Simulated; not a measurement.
# ZrOs: one atom moved over a plane

Aim: for ZrOs, map the energy of atom 2 (Os) over a plane.

Computed with an electronic-structure code (DFT r2SCAN, scalar-relativistic, plane waves, PAW, unless a step's input says otherwise).

### Step 1. Starting point

It takes space group Pm-3m (No. 221, cubic). The conventional cell has a = 3.263 Å, b = 3.263 Å, c = 3.263 Å, α = 90.00°, β = 90.00°, γ = 90.00°. Zr (site symmetry m-3m) has 8 Os at 2.83 Å in its first shell of neighbours. Os (site symmetry m-3m) has 8 Zr at 2.83 Å in its first shell of neighbours.

Coordinates:

```xyz
2
Lattice="3.2630 0.0000 0.0000 0.0000 3.2630 0.0000 0.0000 0.0000 3.2630" Properties=species:S:1:pos:R:3 pbc="T T T"
Zr    1.6315    1.6315    1.6315
Os    0.0000    0.0000    0.0000
```

The cell is taken as given, not relaxed at this level.

### Step 2. The reference cell

Reference values: F = -15593.9192 eV; pressure 2.02 GPa; largest force 0.000 eV/Å; gap on the mesh none (metal). It was computed beforehand with the settings of the runs below.

### Step 3. The scan: one atom moved over a plane

Atom 2 (Os) is moved by p along (1.000, 0.000, 0.000) and q along (0.000, 0.000, 1.000) (Å), all else fixed; its images in the other cells move with it. Points alike by symmetry are run once.

### Step 4. At p = -0.300, q = -0.300

input.yaml

```yaml
crystal:
  lattice:
    - [3.263, 0.0, 0.0]
    - [0.0, 3.263, 0.0]
    - [0.0, 0.0, 3.263]
  atoms:
    - { symbol: Zr, position: [0.5, 0.5, 0.5] }
    - { symbol: Os, position: [-0.0919399326, 0.0, -0.0919399326] }
basis:
  ecutwfc: 500
kpoints:
  mp_grid: { grid: [14, 14, 14] }
hamiltonian:
  xc: r2scan
scf:
  occupations: { method: gaussian, width: 0.15 }
output:
  forces: true
  stress: true
  eigenvalues: true
```

The run is started by

```console
dft run input.yaml --threads 1 --pin off --max-ram 2560MiB --backend cpu --events-out ev --progress --plain --runs-dir out
```

Output, cut to the lines that bear on the results:

```text
Warning: RAYON_NUM_THREADS=1 ignored (pool sized by the plan → 1); use --threads N
[...]
Pseudopotentials: kind: paw
Pseudopotential: Zr, paw, valence charge 12, recommended cutoff 500 eV (meta_gga), Zr.paw
Pseudopotential: Os, paw, valence charge 16, recommended cutoff 500 eV (meta_gga), Os.paw
Functional definition: r2SCAN
[...]
Crystal: 2 atoms, lattice volume = 34.742 Å³
Basis set: ecut = 500 eV, 895 PW (Γ), exchange–correlation on 96×96×96 points (64 copies of the dense FFT grid, shifted against one another)
Bands: 18, of which v1, the nominal top of the filled ones, is band 14 counted from 1 (13 counted from 0)
Symmetry: 4 space group operations
Space group: Amm2 (ITA 38), of the structure as read, at distance tolerance 3.3e-5 Å
k-points: 456 of 2744 (time reversal used)
[...]
SCF iter   1: F=—  HF=-15593.146333 eV  |F-HF|=—  |Δ(HF+E_count)|=         —  Δρ=1.99e-2  dr2=2.66e-1  dr2_τ=8.33e-2  ethr=1.77e-3  ⟨swp⟩=4.0  Hψ=33369  notcnv=0
[...]
SCF iter   7: F=-15593.173050 eV  HF=-15593.173050 eV  |F-HF|=8.31e-9  |Δ(HF+E_count)|=   3.24e-7  Δρ=6.41e-6  dr2=6.71e-9  dr2_τ=9.24e-10  ethr=3.57e-10  ⟨swp⟩=5.8  Hψ=36702  notcnv=0
[...]
SCF converged after 7 iterations
Free energy (F): -15593.173050 eV
[...]
E sigma→0 (E₀):  -15593.170969 eV
Entropy (-TS):   -0.004161 eV (-2.081 meV/atom)
Fermi energy:    20.049636 eV
[...]
--- Forces (eV/Å), atoms counted from 1 ---
  atom   1  Zr    -2.65791604     0.00000000    -2.65791604
  atom   2  Os     2.65788903     0.00000000     2.65788903
[...]
--- Stress (GPa, compression-positive) ---
       12.930432       0.000000       7.193741
        0.000000      18.914839       0.000000
        7.193741       0.000000      12.930432
  P = ⅓ Tr σ = 14.9252 GPa (149.252 kbar)
--- Band table (eV; the first three rows and the last of 456) ---
  k-point 0: bands = ["-68.0026", "-30.5669", "-26.8722", "-26.8616", "-26.8011", "-7.7790", "-7.7372", "-7.7292", "11.5775", "14.2239", "14.6804", "17.5164", "18.3735", "18.3881", "21.0546", "22.2647", "24.2623", "24.4851"]
[...]
```

Run time: 42 s. Hardware: 1 thread of Arm Neoverse V2, shared host; peak memory 0.68 GiB.

### Step 5. Point p = -0.300, q = 0.000

input.yaml, as its differences from that of step 4:

```diff
@@ -7,3 +7,3 @@
     - { symbol: Zr, position: [0.5, 0.5, 0.5] }
-    - { symbol: Os, position: [-0.0919399326, 0.0, -0.0919399326] }
+    - { symbol: Os, position: [-0.0919399326, 0.0, 0.0] }
 basis:
```

The run is started by

```console
dft run input.yaml --threads 1 --pin off --max-ram 2560MiB --backend cpu --events-out ev --progress --plain --runs-dir out
```

Output, cut to the lines that bear on the results:

```text
Warning: RAYON_NUM_THREADS=1 ignored (pool sized by the plan → 1); use --threads N
[...]
[... 4 set-up lines as earlier in the session ...]
[...]
Crystal: 2 atoms, lattice volume = 34.742 Å³
Basis set: ecut = 500 eV, 895 PW (Γ), exchange–correlation on 96×96×96 points (64 copies of the dense FFT grid, shifted against one another)
Bands: 18, of which v1, the nominal top of the filled ones, is band 14 counted from 1 (13 counted from 0)
Symmetry: 8 space group operations
Space group: P4mm (ITA 99), of the structure as read, at distance tolerance 3.3e-5 Å
k-points: 288 of 2744 (time reversal used)
[...]
SCF iter   1: F=—  HF=-15593.549250 eV  |F-HF|=—  |Δ(HF+E_count)|=         —  Δρ=1.99e-2  dr2=2.67e-1  dr2_τ=7.66e-2  ethr=1.77e-3  ⟨swp⟩=4.0  Hψ=20940  notcnv=0
[...]
SCF iter   7: F=-15593.568615 eV  HF=-15593.568615 eV  |F-HF|=3.11e-9  |Δ(HF+E_count)|=   2.62e-7  Δρ=5.99e-6  dr2=6.98e-9  dr2_τ=1.32e-9  ethr=3.57e-10  ⟨swp⟩=5.6  Hψ=23118  notcnv=0
[...]
SCF converged after 7 iterations
Free energy (F): -15593.568615 eV
[...]
E sigma→0 (E₀):  -15593.565981 eV
Entropy (-TS):   -0.005267 eV (-2.633 meV/atom)
Fermi energy:    20.057549 eV
[...]
--- Forces (eV/Å), atoms counted from 1 ---
  atom   1  Zr    -2.27545452    -0.00000000     0.00000000
  atom   2  Os     2.27545217     0.00000000     0.00000000
[...]
--- Stress (GPa, compression-positive) ---
        5.701237       0.000000       0.000000
        0.000000       9.346778       0.000000
        0.000000       0.000000       9.346778
  P = ⅓ Tr σ = 8.1316 GPa (81.316 kbar)
--- Band table (eV; the first three rows and the last of 288) ---
  k-point 0: bands = ["-68.0447", "-30.6272", "-26.8758", "-26.8758", "-26.8376", "-7.8204", "-7.7787", "-7.7787", "11.5004", "14.2352", "14.6935", "17.7388", "18.2828", "18.2828", "21.3143", "22.5449", "24.7223", "24.7223"]
[...]
```

Run time: 27 s. Hardware: 1 thread of Arm Neoverse V2, shared host; peak memory 0.56 GiB.

### Step 6. At p = -0.300, q = -0.150

input.yaml, as its differences from that of step 5:

```diff
@@ -7,3 +7,3 @@
     - { symbol: Zr, position: [0.5, 0.5, 0.5] }
-    - { symbol: Os, position: [-0.0919399326, 0.0, 0.0] }
+    - { symbol: Os, position: [-0.0919399326, 0.0, -0.0459699663] }
 basis:
```

The run is started by

```console
dft run input.yaml --threads 1 --pin off --max-ram 2560MiB --backend cpu --events-out ev --progress --plain --runs-dir out
```

Output, cut to the lines that bear on the results:

```text
Warning: RAYON_NUM_THREADS=1 ignored (pool sized by the plan → 1); use --threads N
[...]
[... 4 set-up lines as earlier in the session ...]
[...]
Crystal: 2 atoms, lattice volume = 34.742 Å³
Basis set: ecut = 500 eV, 895 PW (Γ), exchange–correlation on 96×96×96 points (64 copies of the dense FFT grid, shifted against one another)
Bands: 18, of which v1, the nominal top of the filled ones, is band 14 counted from 1 (13 counted from 0)
Symmetry: 2 space group operations
Space group: Pm (ITA 6), of the structure as read, at distance tolerance 3.3e-5 Å
k-points: 800 of 2744 (time reversal used)
[...]
SCF iter   1: F=—  HF=-15593.448972 eV  |F-HF|=—  |Δ(HF+E_count)|=         —  Δρ=1.99e-2  dr2=2.70e-1  dr2_τ=7.83e-2  ethr=1.77e-3  ⟨swp⟩=4.0  Hψ=58355  notcnv=0
[...]
SCF iter   7: F=-15593.470122 eV  HF=-15593.470122 eV  |F-HF|=2.20e-9  |Δ(HF+E_count)|=   3.04e-7  Δρ=6.44e-6  dr2=9.40e-9  dr2_τ=1.34e-9  ethr=3.57e-10  ⟨swp⟩=5.7  Hψ=64278  notcnv=0
[...]
SCF converged after 7 iterations
Free energy (F): -15593.470122 eV
[...]
E sigma→0 (E₀):  -15593.467425 eV
Entropy (-TS):   -0.005394 eV (-2.697 meV/atom)
Fermi energy:    20.085346 eV
[...]
--- Forces (eV/Å), atoms counted from 1 ---
  atom   1  Zr    -2.34368838     0.00000000    -1.31576475
  atom   2  Os     2.34365613     0.00000000     1.31574355
[...]
--- Stress (GPa, compression-positive) ---
        7.439960       0.000000       3.489518
        0.000000      11.679783       0.000000
        3.489517       0.000000      10.629835
  P = ⅓ Tr σ = 9.9165 GPa (99.165 kbar)
--- Band table (eV; the first three rows and the last of 800) ---
  k-point 0: bands = ["-68.0347", "-30.6108", "-26.8767", "-26.8724", "-26.8279", "-7.8081", "-7.7691", "-7.7648", "11.5202", "14.2532", "14.6668", "17.6877", "18.3029", "18.3054", "21.3024", "22.3933", "24.5971", "24.6602"]
[...]
```

Wall time 78 s (1 thread of Arm Neoverse V2, shared host); peak memory 0.92 GiB.

### Step 7. p = -0.150, q = 0.000

input.yaml, as its differences from that of step 6:

```diff
@@ -7,3 +7,3 @@
     - { symbol: Zr, position: [0.5, 0.5, 0.5] }
-    - { symbol: Os, position: [-0.0919399326, 0.0, -0.0459699663] }
+    - { symbol: Os, position: [-0.0459699663, 0.0, 0.0] }
 basis:
```

The run is started by

```console
dft run input.yaml --threads 1 --pin off --max-ram 2560MiB --backend cpu --events-out ev --progress --plain --runs-dir out
```

Output, cut to the lines that bear on the results:

```text
Warning: RAYON_NUM_THREADS=1 ignored (pool sized by the plan → 1); use --threads N
[...]
[... 4 set-up lines as earlier in the session ...]
[...]
Crystal: 2 atoms, lattice volume = 34.742 Å³
Basis set: ecut = 500 eV, 895 PW (Γ), exchange–correlation on 96×96×96 points (64 copies of the dense FFT grid, shifted against one another)
Bands: 18, of which v1, the nominal top of the filled ones, is band 14 counted from 1 (13 counted from 0)
[... 2 set-up lines as earlier in the session ...]
k-points: 288 of 2744 (time reversal used)
[...]
SCF iter   1: F=—  HF=-15593.815145 eV  |F-HF|=—  |Δ(HF+E_count)|=         —  Δρ=1.93e-2  dr2=2.49e-1  dr2_τ=7.36e-2  ethr=1.77e-3  ⟨swp⟩=4.0  Hψ=20936  notcnv=0
[...]
SCF iter   7: F=-15593.831027 eV  HF=-15593.831027 eV  |F-HF|=1.98e-9  |Δ(HF+E_count)|=   7.25e-8  Δρ=4.51e-6  dr2=5.25e-9  dr2_τ=5.31e-10  ethr=3.57e-10  ⟨swp⟩=4.5  Hψ=18418  notcnv=0
[...]
SCF converged after 7 iterations
Free energy (F): -15593.831027 eV
[...]
E sigma→0 (E₀):  -15593.829292 eV
Entropy (-TS):   -0.003470 eV (-1.735 meV/atom)
Fermi energy:    19.883202 eV
[...]
--- Forces (eV/Å), atoms counted from 1 ---
  atom   1  Zr    -1.18043758    -0.00000000     0.00000000
  atom   2  Os     1.18038062     0.00000000     0.00000000
[...]
--- Stress (GPa, compression-positive) ---
        3.103892       0.000000       0.000000
        0.000000       3.813653       0.000000
        0.000000       0.000000       3.813653
  P = ⅓ Tr σ = 3.5771 GPa (35.771 kbar)
--- Band table (eV; the first three rows and the last of 288) ---
  k-point 0: bands = ["-68.0565", "-30.6584", "-26.8631", "-26.8631", "-26.8534", "-7.8158", "-7.8057", "-7.8057", "11.4477", "14.4087", "14.5236", "18.0102", "18.1482", "18.1482", "21.9824", "22.3238", "25.1095", "25.1095"]
[...]
```

It took 30 s on 1 thread of Arm Neoverse V2, shared host; peak memory 0.56 GiB.

### Step 8. At p = -0.150, q = -0.150

input.yaml, as its differences from that of step 7:

```diff
@@ -7,3 +7,3 @@
     - { symbol: Zr, position: [0.5, 0.5, 0.5] }
-    - { symbol: Os, position: [-0.0459699663, 0.0, 0.0] }
+    - { symbol: Os, position: [-0.0459699663, 0.0, -0.0459699663] }
 basis:
```

The run is started by

```console
dft run input.yaml --threads 1 --pin off --max-ram 2560MiB --backend cpu --events-out ev --progress --plain --runs-dir out
```

Output, cut to the lines that bear on the results:

```text
[...]
SCF converged after 7 iterations
Free energy (F): -15593.739888 eV
[...]
E sigma→0 (E₀):  -15593.737972 eV
Entropy (-TS):   -0.003832 eV (-1.916 meV/atom)
Fermi energy:    19.938560 eV
[...]
--- Forces (eV/Å), atoms counted from 1 ---
  atom   1  Zr    -1.21549484     0.00000000    -1.21549484
  atom   2  Os     1.21544518     0.00000000     1.21544518
[...]
--- Stress (GPa, compression-positive) ---
        4.984477       0.000000       1.645174
        0.000000       5.681464       0.000000
        1.645174       0.000000       4.984477
  P = ⅓ Tr σ = 5.2168 GPa (52.168 kbar)
--- Band table (eV; the first three rows and the last of 456) ---
  k-point 0: bands = ["-68.0540", "-30.6444", "-26.8701", "-26.8680", "-26.8490", "-7.8107", "-7.7966", "-7.7932", "11.4659", "14.4048", "14.5206", "17.9343", "18.1779", "18.1869", "21.8917", "22.2294", "24.9696", "24.9895"]
[...]
```

It took 45 s on 1 thread of Arm Neoverse V2, shared host; peak memory 0.68 GiB.

### Step 9. Results of the scan

Energy above the undisturbed cell in eV/cell; points alike by symmetry are filled in, and a dash was not computed:

```csv
p \ q,-0.300,-0.150,0.000,0.150,0.300
-0.300,0.746,0.449,0.351,0.449,0.746
-0.150,0.449,0.179,0.088,0.179,0.449
0.000,0.351,0.088,0.000,0.088,0.351
0.150,0.449,0.179,0.088,0.179,0.449
0.300,0.746,0.449,0.351,0.449,0.746
```

Pressure in GPa:

```
 p \ q  -0.300  -0.150  0.000  0.150  0.300
-0.300    14.9     9.9    8.1    9.9   14.9
-0.150     9.9     5.2    3.6    5.2    9.9
 0.000     8.1     3.6    2.0    3.6    8.1
 0.150     9.9     5.2    3.6    5.2    9.9
 0.300    14.9     9.9    8.1    9.9   14.9
```

### Step 10. What came out

| quantity | value |
| --- | --- |
| highest point | 0.746 eV/cell at (p, q) = (-0.300, -0.300) |
| lowest point away from the origin | 0.088 eV/cell at (-0.150, 0.000) |

In words: The undisturbed cell is the lowest computed point. The runs treat Os without spin-orbit coupling.
